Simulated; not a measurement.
**C₂H₄SSi: a spread of methods and bases**

Aim: run C₂H₄SSi under a spread of inputs, and see what each costs and gives.

Method: the settings change from run to run; program: unnamed code, Gaussian basis.

### 1 The relaxed structure

The geometry comes from an earlier relaxation with PBE0-D4 in a triple-zeta def2 set; it is a stationary point, not always the lowest conformer.

SMILES `S[SiH]1C=C1`, 8 atoms, charge 0, spin multiplicity 1.

Atoms are counted from 1 here; the program's logs count them from 0.

Bond lengths: S1–Si2 2.131 Å, S1–H5 1.343 Å, Si2–C3 1.794 Å, Si2–C4 1.794 Å, Si2–H6 1.480 Å, C3–C4 1.341 Å, C3–H7 1.084 Å, C4–H8 1.084 Å. Angles: Si2–S1–H5 93.3°, S1–Si2–C3 121.8°, S1–Si2–C4 121.8°, S1–Si2–H6 108.8°, C3–Si2–C4 43.9°, C3–Si2–H6 123.6°, C4–Si2–H6 123.6°, Si2–C3–C4 68.1°, Si2–C3–H7 157.3°, C4–C3–H7 134.6°, Si2–C4–C3 68.0°, Si2–C4–H8 157.3°, C3–C4–H8 134.6°.

### 2 HSE06/def2-TZVPD

Options: unrestricted orbitals, D3(BJ) dispersion.

in.yaml reads:

```yaml
crystal:
  periodic: [false, false, false]
  atoms:
    - {symbol: S, position_ang: [-1.231114, 0.956564, -1.658504]}
    - {symbol: Si, position_ang: [-0.140393, 0.470007, 0.105984]}
    - {symbol: C, position_ang: [1.185235, -0.738063, 0.093879]}
    - {symbol: C, position_ang: [0.067572, -1.226012, 0.651366]}
    - {symbol: H, position_ang: [-1.550172, 2.184129, -1.217523]}
    - {symbol: H, position_ang: [-0.185937, 1.626182, 1.028378]}
    - {symbol: H, position_ang: [2.166154, -1.144200, -0.125052]}
    - {symbol: H, position_ang: [-0.219244, -2.185806, 1.065672]}
basis:
  gaussian: {orbitals: def2-TZVPD}
magnetization: {spin_polarized: true, initial_magnetization: 0}
hamiltonian: {xc: {name: HSE06}, dispersion: d3bj}
output: {forces: true}
```

The run is started by

```
$ dft run in.yaml --threads 2 --pin off --events-out ev --progress --plain --max-ram 4352MiB
```

The log of the run:

```text
Functional definition: HSE06
  name "HSE06"
  cite "Heyd, Scuseria & Ernzerhof, J. Chem. Phys. 118, 8207 (2003) doi:10.1063/1.1564060"
  cite "Krukau, Vydrov, Izmaylov & Scuseria, J. Chem. Phys. 125, 224106 (2006) doi:10.1063/1.2404663"
  cite "Heyd & Scuseria, J. Chem. Phys. 120, 7274 (2004) doi:10.1063/1.1668634"
  cite "Ernzerhof & Perdew, J. Chem. Phys. 109, 3313 (1998) doi:10.1063/1.476928"
  cite "Perdew, Burke & Ernzerhof, Phys. Rev. Lett. 77, 3865 (1996) doi:10.1103/PhysRevLett.77.3865"
  parent pbe
  parameter a = 0.25
  parameter omega = 0.11/bohr
  # The whole range is PBE's own exchange, as in plane waves. The composition of these papers is wPBEh.
  exchange = pbe_x - a*pbe_x_sr(omega) + a*exact_x_sr(omega)
  correlation = pbe_c
1163 factors; their error is unknown
141 factors; integrals over basis functions are off by at most 1.9e-6 eV
mean field evaluation 1: about -20834.6914 eV, gradient 3.9e1 eV
mean field evaluation 2: about -20821.5469 eV, gradient 5.9e1 eV
mean field evaluation 4: about -20842.1136 eV, gradient 3.2e0 eV
mean field evaluation 8: about -20842.1655 eV, gradient 2.9e-2 eV
mean field evaluation 16: about -20842.1931 eV, gradient 3.9e-4 eV
mean field -20842.19313272 eV, -765.9364702817 hartree, gradient 3.5e-5 eV, S^2 0.000000; 0 other end points of the search recorded, 0 dependent functions left out
the calculation of the forces begins
reference -20842.19319054 eV, -765.9364724066 hartree; 23, 23 occupied and 176, 176 virtual orbitals, 1163 factors
Total energy: -20842.33157596 eV, -765.9415579767 hartree
Atom 0 at    -1.231114     0.956564    -1.658504 Å, force    -0.011982    -0.003557    -0.025953 eV/Å
Atom 1 at    -0.140393     0.470007     0.105984 Å, force     0.002447     0.016918     0.021016 eV/Å
Atom 2 at     1.185235    -0.738063     0.093879 Å, force     0.016527    -0.004364    -0.007437 eV/Å
Atom 3 at     0.067572    -1.226012     0.651366 Å, force    -0.006636    -0.015267     0.007408 eV/Å
Atom 4 at    -1.550172     2.184129    -1.217523 Å, force    -0.004946     0.012247     0.001132 eV/Å
Atom 5 at    -0.185937     1.626182     1.028378 Å, force    -0.000601     0.004135     0.000992 eV/Å
Atom 6 at     2.166154    -1.144200    -0.125052 Å, force     0.010261    -0.002126    -0.000858 eV/Å
Atom 7 at    -0.219244    -2.185806     1.065672 Å, force    -0.005072    -0.007986     0.003701 eV/Å
Dipole moment:     0.074525     0.021451     0.168965 e Å
```

Wall time 11 s (2 threads of Arm Neoverse V1, shared host); peak memory 0.62 GiB.

Largest force 0.029 eV/Å, dipole 0.89 D, ⟨S²⟩ 0.000.

### 3 HSE06/def2-SVPD

Set apart from the defaults: charge -1, multiplicity 2, D3(BJ) dispersion.

Changes to in.yaml since step 2:

```diff
@@ -12,5 +12,5 @@
 basis:
-  gaussian: {orbitals: def2-TZVPD}
-magnetization: {spin_polarized: true, initial_magnetization: 0}
+  gaussian: {orbitals: def2-SVPD}
+total_charge: -1
+magnetization: {spin_polarized: true, initial_magnetization: 1}
 hamiltonian: {xc: {name: HSE06}, dispersion: d3bj}
-output: {forces: true}
```

The command is unchanged.

The log of the run:

```text
Functional definition: HSE06
  name "HSE06"
  cite "Heyd, Scuseria & Ernzerhof, J. Chem. Phys. 118, 8207 (2003) doi:10.1063/1.1564060"
  cite "Krukau, Vydrov, Izmaylov & Scuseria, J. Chem. Phys. 125, 224106 (2006) doi:10.1063/1.2404663"
  cite "Heyd & Scuseria, J. Chem. Phys. 120, 7274 (2004) doi:10.1063/1.1668634"
  cite "Ernzerhof & Perdew, J. Chem. Phys. 109, 3313 (1998) doi:10.1063/1.476928"
  cite "Perdew, Burke & Ernzerhof, Phys. Rev. Lett. 77, 3865 (1996) doi:10.1103/PhysRevLett.77.3865"
  parent pbe
  parameter a = 0.25
  parameter omega = 0.11/bohr
  # The whole range is PBE's own exchange, as in plane waves. The composition of these papers is wPBEh.
  exchange = pbe_x - a*pbe_x_sr(omega) + a*exact_x_sr(omega)
  correlation = pbe_c
1114 factors; their error is unknown
147 factors; integrals over basis functions are off by at most 7.9e-7 eV
mean field evaluation 1: about -20825.9655 eV, gradient 3.3e1 eV
mean field evaluation 2: about -20766.7963 eV, gradient 9.3e1 eV
mean field evaluation 4: about -20829.3595 eV, gradient 1.7e1 eV
mean field evaluation 8: about -20832.0544 eV, gradient 3.9e0 eV
mean field evaluation 16: about -20832.3263 eV, gradient 5.1e-3 eV
mean field evaluation 32: about -20832.2471 eV, gradient 9.1e-1 eV
mean field evaluation 64: about -20832.2614 eV, gradient 5.9e-1 eV
mean field -20832.32626996 eV, -765.5738697632 hartree, gradient 1.1e-5 eV, S^2 0.752648; 10 other end points of the search recorded, 0 dependent functions left out
reference -20832.32632380 eV, -765.5738717419 hartree; 24, 23 occupied and 99, 100 virtual orbitals, 1114 factors
Total energy: -20832.46470922 eV, -765.5789573120 hartree
```

Run time: 21 s. Hardware: 2 threads of Arm Neoverse V1, shared host.

⟨S²⟩ 0.753.

### 4 RPBE/ANO-RCC-VTZP

This run has unrestricted orbitals, D4 dispersion.

Changes to in.yaml since step 3:

```diff
@@ -12,5 +12,5 @@
 basis:
-  gaussian: {orbitals: def2-SVPD}
-total_charge: -1
-magnetization: {spin_polarized: true, initial_magnetization: 1}
-hamiltonian: {xc: {name: HSE06}, dispersion: d3bj}
+  gaussian: {orbitals: ANO-RCC-VTZP}
+magnetization: {spin_polarized: true, initial_magnetization: 0}
+hamiltonian: {xc: {name: RPBE}, dispersion: d4}
+output: {forces: true}
```

The command is unchanged.

The log of the run:

```text
Functional definition: RPBE
  name "RPBE"
  cite "Hammer, Hansen & Nørskov, Phys. Rev. B 59, 7413 (1999) doi:10.1103/PhysRevB.59.7413"
  cite "Perdew, Burke & Ernzerhof, Phys. Rev. Lett. 77, 3865 (1996) doi:10.1103/PhysRevLett.77.3865"
  parameter kappa = 0.804
  parameter beta = 0.06672455060314922
  exchange = rpbe_x(kappa = kappa, mu = beta*pi^2/3)
  correlation = pbe_c(beta = beta)
1323 factors; their error is unknown
mean field evaluation 1: about -20888.7066 eV, gradient 4.4e1 eV
mean field evaluation 2: about -20844.6516 eV, gradient 9.1e1 eV
mean field evaluation 4: about -20898.1138 eV, gradient 8.2e0 eV
mean field evaluation 8: about -20898.5426 eV, gradient 1.4e-1 eV
mean field evaluation 16: about -20898.4821 eV, gradient 2.0e-3 eV
mean field -20898.48213308 eV, -768.0050528906 hartree, gradient 3.5e-5 eV, S^2 0.000000; 0 other end points of the search recorded, 0 dependent functions left out
the calculation of the forces begins
reference -20898.48219495 eV, -768.0050551644 hartree; 23, 23 occupied and 161, 161 virtual orbitals, 1323 factors
Total energy: -20899.13763699 eV, -768.0291422151 hartree
Relativity: scalar
Atom 0 at    -1.231114     0.956564    -1.658504 Å, force    -0.131729    -0.205777    -0.445121 eV/Å
Atom 1 at    -0.140393     0.470007     0.105984 Å, force    -0.183221     0.544405     0.110954 eV/Å
Atom 2 at     1.185235    -0.738063     0.093879 Å, force     0.667066     0.022170    -0.242433 eV/Å
Atom 3 at     0.067572    -1.226012     0.651366 Å, force    -0.439241    -0.461464     0.312306 eV/Å
Atom 4 at    -1.550172     2.184129    -1.217523 Å, force    -0.063411     0.259297     0.101464 eV/Å
Atom 5 at    -0.185937     1.626182     1.028378 Å, force     0.002344     0.139805     0.125869 eV/Å
Atom 6 at     2.166154    -1.144200    -0.125052 Å, force     0.234275    -0.079652    -0.060046 eV/Å
Atom 7 at    -0.219244    -2.185806     1.065672 Å, force    -0.086084    -0.218783     0.097008 eV/Å
Dipole moment:     0.077736     0.002527     0.158760 e Å
```

It took 11 s on 2 threads of Arm Neoverse V1, shared host.

Largest force 0.710 eV/Å, dipole 0.85 D, ⟨S²⟩ 0.000.

### 5 CCSD(T)/aug-cc-pVDZ

Set apart from the defaults: atoms shaken by 0.08 Å, a point charge of 2.00 e beside it.

in.yaml reads:

```yaml
crystal:
  periodic: [false, false, false]
  atoms:
    - {symbol: S, position_ang: [-1.195914, 1.024811, -1.713744]}
    - {symbol: Si, position_ang: [-0.099651, 0.460678, 0.146822]}
    - {symbol: C, position_ang: [1.187485, -0.900594, 0.153705]}
    - {symbol: C, position_ang: [-0.006930, -1.221436, 0.610435]}
    - {symbol: H, position_ang: [-1.521319, 2.198690, -1.081105]}
    - {symbol: H, position_ang: [-0.320814, 1.575222, 0.783473]}
    - {symbol: H, position_ang: [2.221802, -1.123999, -0.133237]}
    - {symbol: H, position_ang: [-0.293696, -2.103928, 1.097276]}
basis:
  gaussian: {orbitals: aug-cc-pVDZ, point_charges: [{charge: 2.00, position_ang: [6.923, -0.308, -0.614]}]}
hamiltonian: {xc: {name: HF}}
correlation: {method: ccsd_t}
```

The command is unchanged.

The log of the run:

```text
Functional definition: HF
  name "HF"
  cite "Fock, Z. Phys. 61, 126 (1930) doi:10.1007/BF01340294"
  parent pbe
  exchange = exact_x
  correlation = 0
1374 factors; integrals over basis functions are off by at most 9.8e-4 eV
mean field evaluation 1: about -20798.7353 eV, gradient 3.2e1 eV
mean field evaluation 2: about -20798.7837 eV, gradient 3.2e1 eV
mean field evaluation 4: about -20801.8387 eV, gradient 3.2e0 eV
mean field evaluation 8: about -20801.8872 eV, gradient 2.5e-1 eV
mean field evaluation 16: about -20798.7334 eV, gradient 3.2e1 eV
mean field -20801.88761591 eV, -764.4552698590 hartree, gradient 7.9e-7 eV, S^2 0.000000; 0 other end points of the search recorded, 0 dependent functions left out
12 core orbitals not correlated: weight in the atoms' cores, before any rotation towards them, 1.000 or more for the frozen orbitals, at most 0.000 for the correlated occupied ones
reference -20801.88761591 eV, -764.4552698590 hartree; 11, 11 occupied and 113, 113 virtual orbitals, 1374 factors
second order -13.83363642 eV of doubles, -0.00000000 eV of singles
cycle   1  -14.51963598 eV  change   -6.9e-1 eV  update   9.3e-2
cycle   2  -14.94997632 eV  change   -4.3e-1 eV  update   2.9e-2
cycle   3  -15.02649682 eV  change   -7.7e-2 eV  update   1.4e-2
cycle   4  -15.02399285 eV  change    2.5e-3 eV  update   4.0e-3
cycle   5  -15.02384944 eV  change    1.4e-4 eV  update   2.0e-3
cycle   6  -15.02411434 eV  change   -2.6e-4 eV  update   7.7e-4
cycle   7  -15.02407394 eV  change    4.0e-5 eV  update   4.5e-4
cycle   8  -15.02403607 eV  change    3.8e-5 eV  update   2.2e-4
cycle   9  -15.02407531 eV  change   -3.9e-5 eV  update   1.1e-4
cycle  10  -15.02408116 eV  change   -5.8e-6 eV  update   5.7e-5
cycle  11  -15.02405035 eV  change    3.1e-5 eV  update   2.7e-5
cycle  12  -15.02405749 eV  change   -7.1e-6 eV  update   9.3e-6
perturbative correction -0.63903189 eV, -0.0234839889 hartree
Total energy: -20817.55070530 eV, -765.0308777771 hartree
```

It took 17 s on 2 threads of Arm Neoverse V1, shared host; peak memory 0.83 GiB.

T1 0.013.

### 6 wB97X-V/cc-pVTZ

This run has charge -1, multiplicity 2, atoms shaken by 0.03 Å.

in.yaml reads:

```yaml
crystal:
  periodic: [false, false, false]
  atoms:
    - {symbol: S, position_ang: [-1.231822, 0.983712, -1.694028]}
    - {symbol: Si, position_ang: [-0.154528, 0.491749, 0.129850]}
    - {symbol: C, position_ang: [1.123137, -0.742686, 0.089347]}
    - {symbol: C, position_ang: [0.086997, -1.231491, 0.647483]}
    - {symbol: H, position_ang: [-1.524059, 2.159427, -1.237664]}
    - {symbol: H, position_ang: [-0.225737, 1.630259, 1.039872]}
    - {symbol: H, position_ang: [2.142493, -1.132088, -0.156405]}
    - {symbol: H, position_ang: [-0.209353, -2.169678, 1.085763]}
basis:
  gaussian: {orbitals: cc-pVTZ}
total_charge: -1
magnetization: {spin_polarized: true, initial_magnetization: 1}
hamiltonian: {xc: {name: wB97X-V}}
```

The command is unchanged.

The log of the run:

```text
Functional definition: wB97X-V
  name "wB97X-V"
  cite "Mardirossian & Head-Gordon, Phys. Chem. Chem. Phys. 16, 9904 (2014) doi:10.1039/C3CP54374A"
  cite "Becke, J. Chem. Phys. 107, 8554 (1997) doi:10.1063/1.475007"
  cite "Vydrov & Van Voorhis, J. Chem. Phys. 133, 244103 (2010) doi:10.1063/1.3521275"
  parameter omega = 0.3/bohr
  parameter cx = 0.167
  parameter cx1 = 0.603
  parameter cx2 = 1.194
  parameter css0 = 0.556
  parameter css1 = -0.257
  parameter cos0 = 1.219
  parameter cos1 = -1.850
  parameter b = 6.0
  parameter c = 0.01
  exchange = spin_sum(e_x_unif_sr(omega)*poly(b97_u_x, 1 - cx, cx1, cx2)) + cx*exact_x_sr(omega) + exact_x_lr(omega)
  correlation = spin_sum(e_c_pw_same_spin*poly(b97_u_same, css0, css1))
      + integral(e_c_pw_opposite_spin*poly(b97_u_opposite, cos0, cos1)) + vv10(b, c)
1136 factors; their error is unknown
259 factors; integrals over basis functions are off by at most 8.6e-6 eV
mean field evaluation 1: about -20841.8759 eV, gradient 3.0e1 eV
mean field evaluation 2: about -20840.7759 eV, gradient 3.4e1 eV
mean field evaluation 4: about -20846.6629 eV, gradient 5.3e-1 eV
mean field evaluation 8: about -20846.6761 eV, gradient 1.1e-1 eV
mean field evaluation 16: about -20846.6926 eV, gradient 1.1e-2 eV
mean field evaluation 32: about -20846.6926 eV, gradient 5.5e-5 eV
mean field -20846.69258351 eV, -766.1018220484 hartree, gradient 1.2e-5 eV, S^2 0.754497; 4 other end points of the search recorded, 0 dependent functions left out
reference -20846.69258180 eV, -766.1018219854 hartree; 24, 23 occupied and 160, 161 virtual orbitals, 1136 factors
Total energy: -20846.69258180 eV, -766.1018219854 hartree
```

Wall time 55 s (2 threads of Arm Neoverse V1, shared host); peak memory 0.91 GiB.

⟨S²⟩ 0.754.

### 7 CAM-B3LYP/def2-SVP

Set apart from the defaults: charge +1, multiplicity 2, the search for lower states set to full.

in.yaml reads:

```yaml
crystal:
  periodic: [false, false, false]
  atoms:
    - {symbol: S, position_ang: [-1.231114, 0.956564, -1.658504]}
    - {symbol: Si, position_ang: [-0.140393, 0.470007, 0.105984]}
    - {symbol: C, position_ang: [1.185235, -0.738063, 0.093879]}
    - {symbol: C, position_ang: [0.067572, -1.226012, 0.651366]}
    - {symbol: H, position_ang: [-1.550172, 2.184129, -1.217523]}
    - {symbol: H, position_ang: [-0.185937, 1.626182, 1.028378]}
    - {symbol: H, position_ang: [2.166154, -1.144200, -0.125052]}
    - {symbol: H, position_ang: [-0.219244, -2.185806, 1.065672]}
basis:
  gaussian: {orbitals: def2-SVP}
total_charge: 1
magnetization: {spin_polarized: true, initial_magnetization: 1}
hamiltonian: {xc: {name: CAM-B3LYP}}
scf: {lower_state_search: full}
output: {forces: true}
```

Same command.

The log of the run:

```text
Functional definition: CAM-B3LYP
  name "CAM-B3LYP"
  cite "Yanai, Tew & Handy, Chem. Phys. Lett. 393, 51 (2004) doi:10.1016/j.cplett.2004.06.011"
  cite "Iikura, Tsuneda, Yanai & Hirao, J. Chem. Phys. 115, 3540 (2001) doi:10.1063/1.1383587"
  cite "Becke, Phys. Rev. A 38, 3098 (1988) doi:10.1103/PhysRevA.38.3098"
  cite "Lee, Yang & Parr, Phys. Rev. B 37, 785 (1988) doi:10.1103/PhysRevB.37.785"
  cite "Vosko, Wilk & Nusair, Can. J. Phys. 58, 1200 (1980) doi:10.1139/p80-159"
  parameter alpha = 0.19
  parameter beta = 0.46
  parameter omega = 0.33/bohr
  parameter ac = 0.81
  # Exact exchange under (alpha + beta erf(omega r))/r, Becke's under what is left of 1/r.
  exchange = (1 - alpha - beta)*b88_x + beta*b88_x_sr(omega) + alpha*exact_x + beta*exact_x_lr(omega)
  correlation = (1 - ac)*vwn5_c + ac*lyp_c
828 factors; integrals over basis functions are off by at most 1.1e-3 eV
279 factors; integrals over basis functions are off by at most 1.3e-5 eV
mean field evaluation 1: about -20824.4188 eV, gradient 3.8e1 eV
mean field evaluation 2: about -20824.5228 eV, gradient 3.8e1 eV
mean field evaluation 4: about -20832.1671 eV, gradient 1.0e1 eV
mean field evaluation 8: about -20833.1860 eV, gradient 7.3e-1 eV
mean field evaluation 16: about -20833.2102 eV, gradient 4.5e-3 eV
mean field evaluation 32: about -20796.4103 eV, gradient 5.5e1 eV
mean field evaluation 64: about -20832.8733 eV, gradient 4.4e0 eV
mean field evaluation 96: about -20833.2100 eV, gradient 8.7e-2 eV
mean field -20833.21019180 eV, -765.6063532916 hartree, gradient 3.7e-5 eV, S^2 0.765583; 6 other end points of the search recorded, 0 dependent functions left out
the calculation of the forces begins
reference -20833.21030158 eV, -765.6063573261 hartree; 23, 22 occupied and 61, 62 virtual orbitals, 828 factors
Total energy: -20833.21030158 eV, -765.6063573261 hartree
Atom 0 at    -1.231114     0.956564    -1.658504 Å, force     0.288687    -0.646589     0.014803 eV/Å
Atom 1 at    -0.140393     0.470007     0.105984 Å, force    -1.118334     2.645570     0.073917 eV/Å
Atom 2 at     1.185235    -0.738063     0.093879 Å, force    -1.848201    -2.236644     1.119497 eV/Å
Atom 3 at     0.067572    -1.226012     0.651366 Å, force     2.855470    -0.185944    -1.224925 eV/Å
Atom 4 at    -1.550172     2.184129    -1.217523 Å, force    -0.127729     0.378020     0.074245 eV/Å
Atom 5 at    -0.185937     1.626182     1.028378 Å, force    -0.022476    -0.108774    -0.139855 eV/Å
Atom 6 at     2.166154    -1.144200    -0.125052 Å, force     0.623574     0.354748    -0.276076 eV/Å
Atom 7 at    -0.219244    -2.185806     1.065672 Å, force    -0.650991    -0.200387     0.358394 eV/Å
Dipole moment:     0.079593     0.019419     0.177821 e Å
```

Run time: 8.5 s. Hardware: 2 threads of Arm Neoverse V1, shared host.

Largest force 3.113 eV/Å, ⟨S²⟩ 0.766.

### 8 BLYP/def2-SVP

This run has finite nuclei, high accuracy, the search for lower states set to off.

Changes to in.yaml since step 7:

```diff
@@ -12,7 +12,5 @@
 basis:
-  gaussian: {orbitals: def2-SVP}
-total_charge: 1
-magnetization: {spin_polarized: true, initial_magnetization: 1}
-hamiltonian: {xc: {name: CAM-B3LYP}}
-scf: {lower_state_search: full}
-output: {forces: true}
+  gaussian: {orbitals: def2-SVP, nuclear_model: gaussian}
+hamiltonian: {xc: {name: BLYP}}
+accuracy: high
+scf: {lower_state_search: off}
```

Launched as before.

The log of the run:

```text
Functional definition: BLYP
  name "BLYP"
  cite "Becke, Phys. Rev. A 38, 3098 (1988) doi:10.1103/PhysRevA.38.3098"
  cite "Lee, Yang & Parr, Phys. Rev. B 37, 785 (1988) doi:10.1103/PhysRevB.37.785"
  parameter beta = 0.0042
  parameter a = 0.04918
  parameter b = 0.132
  parameter c = 0.2533
  parameter d = 0.349
  exchange = b88_x(beta = beta)
  correlation = lyp_c(a = a, b = b, c = c, d = d)
these checks for a lower state are left out or cut short: stability, starts, cluster_reference, orbital_swaps, neighbouring_geometries, increment
1816 factors; integrals over basis functions are off by at most 9.3e-9 eV
mean field evaluation 1: about -20832.9642 eV, gradient 5.6e1 eV
mean field evaluation 2: about -20799.8126 eV, gradient 1.2e2 eV
mean field evaluation 4: about -20841.8101 eV, gradient 7.3e0 eV
mean field evaluation 8: about -20841.9747 eV, gradient 1.3e-1 eV
mean field evaluation 16: about -20841.9747 eV, gradient 1.8e-5 eV
mean field -20841.97470874 eV, -765.9284433484 hartree, gradient 1.7e-8 eV, S^2 0.000000; 0 other end points of the search recorded, 0 dependent functions left out
reference -20841.97476631 eV, -765.9284454639 hartree; 23, 23 occupied and 61, 61 virtual orbitals, 1816 factors
Total energy: -20841.97476631 eV, -765.9284454639 hartree
Checks for a lower state left out: stability, starts, cluster_reference, orbital_swaps, neighbouring_geometries, increment
```

Wall time 2.1 s (2 threads of Arm Neoverse V1, shared host).

(Part 1 of 2 ends here.)
